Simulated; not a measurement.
**SnSe (Fm-3m): cell relaxations under several functionals from a Python script**

Wanted for SnSe (Fm-3m): cell relaxations under several functionals.

Program: an electronic-structure code, driven from Python. The levels of theory stand in the script. These are calculated values, not measurements.

### Step 1. Starting point

Symmetry: Fm-3m, No. 225, cubic system. The conventional cell has a = 6.020 Å, b = 6.020 Å, c = 6.020 Å, α = 90.00°, β = 90.00°, γ = 90.00°. Around Sn (site symmetry m-3m) lie 6 Se at 3.01 Å. Se (site symmetry m-3m) has 6 Sn at 3.01 Å as nearest neighbours.

No structure file is read: the coordinates are typed or built in the script.

### Step 2. The code

Input file lattice_snse.py:

```python
import dft
from ase import Atoms
import numpy as np

config = {
    'smearing': 'Fixed',
}

def edges_and_angles(cell):
    cell = np.asarray(cell)
    a, b, c = np.linalg.norm(cell, axis=1)
    cosines = cell[1] @ cell[2] / (b * c), cell[0] @ cell[2] / (a * c), cell[0] @ cell[1] / (a * b)
    return (a, b, c, *np.degrees(np.arccos(cosines)))


def main() -> None:
    atoms = Atoms(
        ['Sn', 'Se'],
        scaled_positions=[
            [0.0, 0.0, 0.0],
            [0.5, 0.5, 0.5],
        ],
        cell=[
            [0.0, 3.01, 3.01],
            [3.01, 0.0, 3.01],
            [3.01, 3.01, 0.0],
        ],
        pbc=True,
    )
    crystal = dft.Crystal.from_ase(atoms)

    setup = crystal.calculation()
    setup = setup.kpoints(6)
    setup = setup.occupations(config['smearing'])
    setup = setup.relax(cell=True)

    levels = [('pbesol', 'none'), ('lda', 'none'), ('r2scan', 'd4')]
    print('level            a       b       c    alpha   beta  gamma  V/atom  steps')
    for name, dispersion in levels:
        seen = []
        run = setup.functional(name, dispersion=dispersion).session().plan()
        result = run.execute(on_event=lambda e: seen.append(e) if e['event'] == 'relax_step' else None)
        cell = result.lattice.cell_ang
        label = name if dispersion == 'none' else f'{name}+{dispersion}'
        print('{:13s} {:7.4f} {:7.4f} {:7.4f} {:6.2f} {:6.2f} {:6.2f}'.format(label, *edges_and_angles(cell)), f'{abs(np.linalg.det(cell)) / len(result.lattice.sites):7.3f} {len(seen):5d}')


if __name__ == '__main__':
    main()
```

### Step 3. The calls as engine input

The engine receives this input (first run):

```yaml
crystal:
  lattice:
    - [0.0, 3.01, 3.01]
    - [3.01, 0.0, 3.01]
    - [3.01, 3.01, 0.0]
  atoms:
    - { symbol: Sn, position: [0.0, 0.0, 0.0] }
    - { symbol: Se, position: [0.5, 0.5, 0.5] }
kpoints:
  mp_grid:
    grid: [6, 6, 6]
hamiltonian:
  xc: pbesol
  dispersion: none
scf:
  occupations:
    method: fixed
relax:
  cell: {}
```

### Step 4. Running it

Run with:

```sh
python lattice_snse.py
```

The program printed:

```text
level            a       b       c    alpha   beta  gamma  V/atom  steps
DeckWarning: basis.ecutwfc = 420 eV, auto-derived from the records' recommended cutoffs: set by Sn (normal level)
pbesol         4.1952  4.1952  4.1952  60.00  60.00  60.00  26.104     5
lda            4.1588  4.1588  4.1588  60.00  60.00  60.00  25.430     5
DeckWarning: basis.ecutwfc = 500 eV, auto-derived from the records' recommended cutoffs: set by Sn (their level for a meta-GGA)
r2scan+d4      4.2265  4.2265  4.2265  60.00  60.00  60.00  26.692     4
```

(Warnings from the package without file and line.)

Run time: 22 s. Hardware: 1 thread of Arm Neoverse V1, shared host; peak memory 0.57 GiB.

### Step 5. What changed from run to run

The engine's inputs for the other runs:

Run 2, against run 1:

```diff
@@ -13 +13 @@
-  xc: pbesol
+  xc: lda
```

Run 3, against run 1:

```diff
@@ -13,2 +13,2 @@
-  xc: pbesol
-  dispersion: none
+  xc: r2scan
+  dispersion: d4
```

### Step 6. The engine's runs

The 3 runs, in the order started:

```csv
run,functional,dispersion,energy (eV/atom),final volume (Å³/atom),pressure (GPa),gap on the mesh (eV),SCF cycles in all,CPU time (s)
1,pbesol,none,-5687.4431,26.10,0.00,0.84,26,4.6
2,lda,none,-5631.8424,25.43,-0.02,0.92,27,4.5
3,r2scan,d4,-5758.9364,26.69,-0.03,0.55,24,12
```

Totals under unlike functionals or potentials can't be compared directly.

### Step 7. How the relaxation of run 1 went

Step by step:

| step | E - E(step 1) (eV/cell) | largest force component (eV/Å) | pressure (GPa) | volume (Å³) |
| --- | --- | --- | --- | --- |
| 1 | 0.0000 | 0.0000 | -2.26 | 54.54 |
| 2 | -0.0140 | 0.0000 | 1.18 | 51.18 |
| 3 | -0.0175 | 0.0000 | -0.09 | 52.29 |
| 4 | -0.0175 | 0.0000 | 0.00 | 52.21 |
| 5 | -0.0171 | 0.0000 | 0.00 | 52.21 |

Step 1 is the start. Step 5 repeats the geometry before it on a plane-wave basis chosen anew for that cell, so its energy need not be comparable with the rows above.

Lengths and angles in the start's conventional setting:

|  | before | after | change |
| --- | --- | --- | --- |
| a (Å) | 6.020 | 5.933 | -1.4 % |
| b (Å) | 6.020 | 5.933 | -1.4 % |
| c (Å) | 6.020 | 5.933 | -1.4 % |
| volume (Å³/atom) | 27.27 | 26.10 | -4.3 % |
| shortest distance (Å) | 3.010 | 2.966 | -1.4 % |
| space group (0.01 Å) | Fm-3m | Fm-3m | same |

The run keeps the 48 symmetry operations of the start, so it could not have lowered the symmetry.

### Step 8. The relaxation of run 3, step by step

Step by step:

| step | E - E(step 1) (eV/cell) | largest force component (eV/Å) | pressure (GPa) | volume (Å³) |
| --- | --- | --- | --- | --- |
| 1 | 0.0000 | 0.0000 | -1.13 | 54.54 |
| 2 | -0.0035 | 0.0000 | 0.55 | 52.84 |
| 3 | -0.0043 | 0.0000 | -0.03 | 53.38 |
| 4 | -0.0043 | 0.0000 | -0.03 | 53.38 |

Step 1 is the start. Step 4 repeats the geometry before it on a plane-wave basis chosen anew for that cell, so its energy need not be comparable with the rows above.

Lengths and angles in the start's conventional setting:

|  | before | after | change |
| --- | --- | --- | --- |
| a (Å) | 6.020 | 5.977 | -0.7 % |
| b (Å) | 6.020 | 5.977 | -0.7 % |
| c (Å) | 6.020 | 5.977 | -0.7 % |
| volume (Å³/atom) | 27.27 | 26.69 | -2.1 % |
| shortest distance (Å) | 3.010 | 2.989 | -0.7 % |
| space group (0.01 Å) | Fm-3m | Fm-3m | same |

The run keeps the 48 symmetry operations of the start, so it could not have lowered the symmetry.

### Step 9. What came out

| quantity | value |
| --- | --- |
| runs compared | 3 |
| relaxed volume | 25.43 (lda) to 26.69 Å³/atom (r2scan d4) |
| gap on the mesh | 0.55 (r2scan) to 0.92 eV (lda) |

**Reading.** From smallest to largest: LDA (25.43 Å³ an atom, -6.8 % against the start), PBEsol (26.10 Å³ an atom, -4.3 % against the start) and r2SCAN+D4 (26.69 Å³ an atom, -2.1 % against the start). The spread is 5.0 % in volume. In run 1, the volume shrank by 4.3 % over 3 moves, and the space group stayed Fm-3m. In run 3, the volume shrank by 2.1 % over 2 moves, and the space group stayed Fm-3m. What to keep in mind:
- Forces vanish by symmetry, so the ions can't move, and the end may be a saddle.
- Edges and angles that the script prints are those of the cell as typed, here a primitive one.
